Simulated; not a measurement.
# TaC: response to strain

Aim: deform TaC (zz strain of -2 %) and compute stress, forces and field gradients with LAPW, PAW and all-electron datasets made for the crystal.

Program: an electronic-structure code. Level of theory: DFT LDA, scalar-relativistic. These are calculated values, not measurements.

## Step 1: The system as given

It takes space group Fm-3m (No. 225, cubic). The conventional cell has a = 4.454 Å, b = 4.454 Å, c = 4.454 Å, α = 90.00°, β = 90.00°, γ = 90.00°. Around Ta (site symmetry m-3m) lie 6 C at 2.23 Å. Around C (site symmetry m-3m) lie 6 Ta at 2.23 Å.

Coordinates:

```cif
data_structure
_symmetry_space_group_name_H-M 'P 1'
_symmetry_Int_Tables_number 1
_cell_length_a 3.1495
_cell_length_b 3.1495
_cell_length_c 3.1495
_cell_angle_alpha 60.000
_cell_angle_beta 60.000
_cell_angle_gamma 60.000
_cell_volume 22.09
loop_
_atom_site_label
_atom_site_type_symbol
_atom_site_fract_x
_atom_site_fract_y
_atom_site_fract_z
_atom_site_occupancy
Ta1 Ta 0.00000 0.00000 0.00000 1
C1 C 0.50000 0.50000 0.50000 1
```

Atoms are numbered in the order of the input: Ta1, C2.

## Step 2: The deformed structure

Space group Fm-3m before, I4/mmm after.

## Step 3: Full-potential LAPW

Input file input.yaml:

```yaml
crystal:
  lattice:
    - [0.0, 2.227, 2.18246]
    - [2.227, 0.0, 2.18246]
    - [2.227, 2.227, 0.0]
  atoms:
    - { symbol: Ta, position: [0.0, 0.0, 0.0] }
    - { symbol: C, position: [0.5, 0.5, 0.5] }
kpoints:
  mp_grid: { grid: [16, 16, 16] }
  band_path:
    path:
      - [0.0, 0.0, 0.0]
      - [0.0, 0.5, 0.5]
      - [0.25, 0.75, 0.5]
      - [0.0, 0.5, 0.0]
      - [0.0, 0.0, 0.0]
      - [0.5, 0.5, 0.0]
      - [0.3801541025, 0.6198458975, 0.0]
      - [-0.3801541025, 0.3801541025, 0.0]
      - [0.0, 0.0, 0.0]
    npoints: 5
scf:
  occupations: { method: fermi_dirac, width: 0.05 }
hamiltonian:
  xc: lda
  pseudopotentials: { kind: all_electron, lapw: { basis_error: 0.001 } }
output:
  forces: true
  stress: true
  eigenvalues: true
```

Launch:

```console
$ dft run input.yaml --threads 1 --pin off --max-ram 3072MiB --backend cpu --events-out ev --progress --plain --runs-dir out
```

Output, shortened:

```text
LAPW: plane waves up to 9.507 Å⁻¹, error target 1.0e-3 eV per atom; small_component_spin mean_spin; C in spheres of 0.893 Å, 6 of its electrons in bands, Dirac shells []; Ta in spheres of 1.289 Å, 43 of its electrons in bands, Dirac shells []
[...]
Pseudopotentials: kind: all_electron
Pseudopotential: Ta, LAPW, valence charge 43, Koelling and Harmon's equation, gaussian nucleus
Pseudopotential: C, LAPW, valence charge 6, Koelling and Harmon's equation, gaussian nucleus
Functional definition: SPW92
[...]
Crystal: 2 atoms, lattice volume = 21.648 Å³
Basis set: ecut = 344.35051867390195 eV, 323 PW (Γ), exchange–correlation at level 2
Bands: 30, of which v1, the nominal top of the filled ones, is band 25 counted from 1 (24 counted from 0)
Symmetry: 16 space group operations
Space group: I4/mmm (ITA 139), of the structure as read, at distance tolerance 2.8e-5 Å
k-points: 349 of 4096
[...]
SCF iter   1: F=—  HF=-425352.068353 eV  |F-HF|=—  |Δ(HF+E_count)|=         —  Δρ=1.44e-1  dr2=5.75e0  ethr=1.17e-2  ⟨swp⟩=2.0  Hψ=64122  notcnv=0
[...]
the basis was enlarged: its passes take 115.5 KiB over the memory plan, 1 of 1 planned eigensolver slots
[...]
SCF iter  10: F=-425349.955526 eV  HF=-425349.955526 eV  |F-HF|=2.15e-9  |Δ(HF+E_count)|=   7.86e-8  Δρ=4.16e-6  dr2=2.44e-9  ethr=5.02e-10  ⟨swp⟩=2.9  Hψ=31472  notcnv=0
[...]
NSCF: frozen V_eff on 41 k-points
SCF converged after 10 iterations
Free energy (F): -425349.955526 eV
[...]
E sigma→0 (E₀):  -425349.953677 eV
Entropy (-TS):   -0.003697 eV (-1.849 meV/atom)
Fermi energy:    25.321619 eV
[...]
--- Forces (eV/Å), atoms counted from 1 ---
  atom   1  Ta     0.00000000     0.00000000    -0.00000000
  atom   2  C      0.00000000     0.00000000     0.00000000
[...]
--- Stress (GPa, compression-positive) ---
       -7.339460       0.000000       0.000000
        0.000000      -7.339460       0.000000
        0.000000       0.000000       7.405171
  P = ⅓ Tr σ = -2.4246 GPa (-24.246 kbar)
--- Band table (eV; the first three rows and the last of 349) ---
[...]
```

It took 96 s on 1 thread of Arm Neoverse V2, shared host; peak memory 0.95 GiB.

Result: pressure -2.42 GPa; no gap.

## Step 4: Frozen-core PAW

Input file input.yaml:

```yaml
crystal:
  lattice:
    - [0.0, 2.227, 2.18246]
    - [2.227, 0.0, 2.18246]
    - [2.227, 2.227, 0.0]
  atoms:
    - { symbol: Ta, position: [0.0, 0.0, 0.0] }
    - { symbol: C, position: [0.5, 0.5, 0.5] }
kpoints:
  mp_grid: { grid: [16, 16, 16] }
scf:
  occupations: { method: fermi_dirac, width: 0.05 }
hamiltonian:
  xc: lda
  pseudopotentials: { kind: paw }
output:
  forces: true
  stress: true
  eigenvalues: true
  efg: { contact_densities: true }
```

Launch:

```console
$ dft run input.yaml --threads 1 --pin off --max-ram 3072MiB --backend cpu --events-out ev --progress --plain --runs-dir out
```

Output, shortened:

```text
Ta: output.efg is read without spin–orbit coupling, which moves field gradients at and beside such atoms by some per cent and up to a factor of two; PAW files take it under magnetization.noncollinear and magnetization.spin_orbit
[...]
Pseudopotentials: kind: paw
Pseudopotential: Ta, paw, valence charge 13, recommended cutoff 420 eV (normal)
Pseudopotential: C, paw, valence charge 4, recommended cutoff 420 eV (normal)
[... 1 set-up line as earlier in the session ...]
[...]
Crystal: 2 atoms, lattice volume = 21.648 Å³
Basis set: ecut = 420 eV, 411 PW (Γ)
Bands: 13, of which v1, the nominal top of the filled ones, is band 9 counted from 1 (8 counted from 0)
[... 2 set-up lines as earlier in the session ...]
k-points: 349 of 4096
[...]
--- Forces (eV/Å), atoms counted from 1 ---
  atom   1  Ta    -0.00000000     0.00000000     0.00000000
  atom   2  C      0.00000000     0.00000000     0.00000000
[...]
--- Stress (GPa, compression-positive) ---
       -7.138971       0.000000       0.000000
        0.000000      -7.138971      -0.000000
        0.000000       0.000000       7.730609
  P = ⅓ Tr σ = -2.1824 GPa (-21.824 kbar)
--- PAW observables at the nuclei: V_zz in 10²¹ V/m², potentials from the cell's mean, atoms counted from 1 ---
  atom   1  Ta V_zz =   -10.539922   η = 0.0000   by run symmetry: allowed
            electrostatic potential = -14501.249154 V   contact ρ = 8123654.423345 e/Å³
  atom   2  C  V_zz =    -0.375711   η = 0.0000   by run symmetry: allowed
            electrostatic potential = -431.380761 V   contact ρ = 852.004608 e/Å³
--- Band table (eV; the first three rows and the last of 349) ---
  k-point 0: bands = ["-48.5207", "-14.7924", "-14.7924", "-14.7781", "5.3384", "18.6362", "18.6362", "18.8736", "19.6161", "19.6161", "19.7405", "20.6330", "20.8840"]
[...]
```

It took 6.4 s on 1 thread of Arm Neoverse V2, shared host; peak memory 0.41 GiB.

Read from it: pressure -2.18 GPa; no gap; Vzz Ta1 -10.54 (η = 0.00), C2 -0.38 (η = 0.00) (10²¹ V/m²).

## Step 5: Datasets made for this crystal

input.yaml: that of step 4 with these lines changed.

```diff
@@ -14,3 +14,3 @@
   xc: lda
-  pseudopotentials: { kind: paw }
+  pseudopotentials: { kind: all_electron, datasets: crystal }
 output:
```

Launch:

```console
$ dft run input.yaml --threads 1 --pin off --max-ram 3072MiB --backend cpu --events-out ev --progress --plain --runs-dir out
```

Output, shortened:

```text
[...]
band count auto-derived: 22 (N_el = 31.0; filled up to band 16; 20 by the electrons, moments and atoms)
Ta: output.efg is read without spin–orbit coupling, which moves field gradients at and beside such atoms by some per cent and up to a factor of two; PAW files take it under magnetization.noncollinear and magnetization.spin_orbit
[...]
[... 1 set-up line as earlier in the session ...]
Pseudopotential: Ta, paw, valence charge 27, recommended cutoff 480 eV (normal), Koelling and Harmon's equation, gaussian nucleus
Pseudopotential: C, paw, valence charge 4, recommended cutoff 480 eV (normal), Koelling and Harmon's equation, gaussian nucleus
[... 1 set-up line as earlier in the session ...]
[...]
Crystal: 2 atoms, lattice volume = 21.648 Å³
Basis set: ecut = 480 eV, 531 PW (Γ)
Bands: 22, of which v1, the nominal top of the filled ones, is band 16 counted from 1 (15 counted from 0)
[... 1 set-up line as earlier in the session ...]
[...]
  atom   1  Ta    -0.00000000     0.00000000     0.00000000
  atom   2  C      0.00000000     0.00000000     0.00000000
[...]
--- Stress (GPa, compression-positive) ---
       -7.340499       0.000000       0.000000
        0.000000      -7.340499       0.000000
        0.000000       0.000000       7.401327
  P = ⅓ Tr σ = -2.4266 GPa (-24.266 kbar)
--- PAW observables at the nuclei: V_zz in 10²¹ V/m², potentials from the cell's mean, atoms counted from 1 ---
  atom   1  Ta V_zz =   -10.044176   η = 0.0000   by run symmetry: allowed
            electrostatic potential = -14495.115607 V   contact ρ = 8119522.127873 e/Å³
  atom   2  C  V_zz =    -0.375655   η = 0.0000   by run symmetry: allowed
            electrostatic potential = -429.309308 V   contact ρ = 852.151537 e/Å³
--- Band table (eV; the first three rows and the last of 349) ---
  k-point 0: bands = ["-43.3163", "-9.5890", "-9.5890", "-9.5758", "4.8723", "4.8723", "4.8763", "4.8826", "4.9282", "4.9282", "4.9289", "10.5575", "23.8529", "23.8529", "24.0906", "24.8418", "24.8418", "24.9670", "25.8468", "26.0968"]
[...]
```

It took 73 s on 1 thread of Arm Neoverse V2, shared host; peak memory 1.2 GiB.

Read from it: pressure -2.43 GPa; no gap; Vzz Ta1 -10.04 (η = 0.00), C2 -0.38 (η = 0.00) (10²¹ V/m²).

## Step 6: Side by side

Stress (GPa, compression positive):

```csv
method,xx,yy,zz,yz,xz,xy
LAPW,-7.34,-7.34,7.41,0.00,0.00,0.00
PAW,-7.14,-7.14,7.73,0.00,0.00,0.00
crystal datasets,-7.34,-7.34,7.40,0.00,0.00,0.00
```

| method | pressure (GPa) | Vzz Ta1 (10²¹ V/m²) | Vzz C2 (10²¹ V/m²) | SCF cycles, all passes |
| --- | --- | --- | --- | --- |
| LAPW | -2.42 | – | – | 10 |
| PAW | -2.18 | -10.54 | -0.38 | 6 |
| crystal datasets | -2.43 | -10.04 | -0.38 | 10 |

## Step 7: Outcome

```
                                 quantity                                              value
                                 pressure  LAPW -2.42, PAW -2.18, crystal datasets -2.43 GPa
largest shear or deviatoric stress (LAPW)                                           9.83 GPa
```

What this shows: The largest part of the stress beyond the pressure is 9.83 GPa in size, in the zz component; the atoms are carried along and not relaxed. No run of the undeformed cell stands beside it, so the pressure holds what the given cell had before the change. PAW: stress within 0.33 GPa of LAPW. Crystal datasets: stress within 0.01 GPa of LAPW. Spin-orbit coupling is left out, though the cell holds Ta; in elements this heavy it can shift bands and gaps by tenths of an eV.
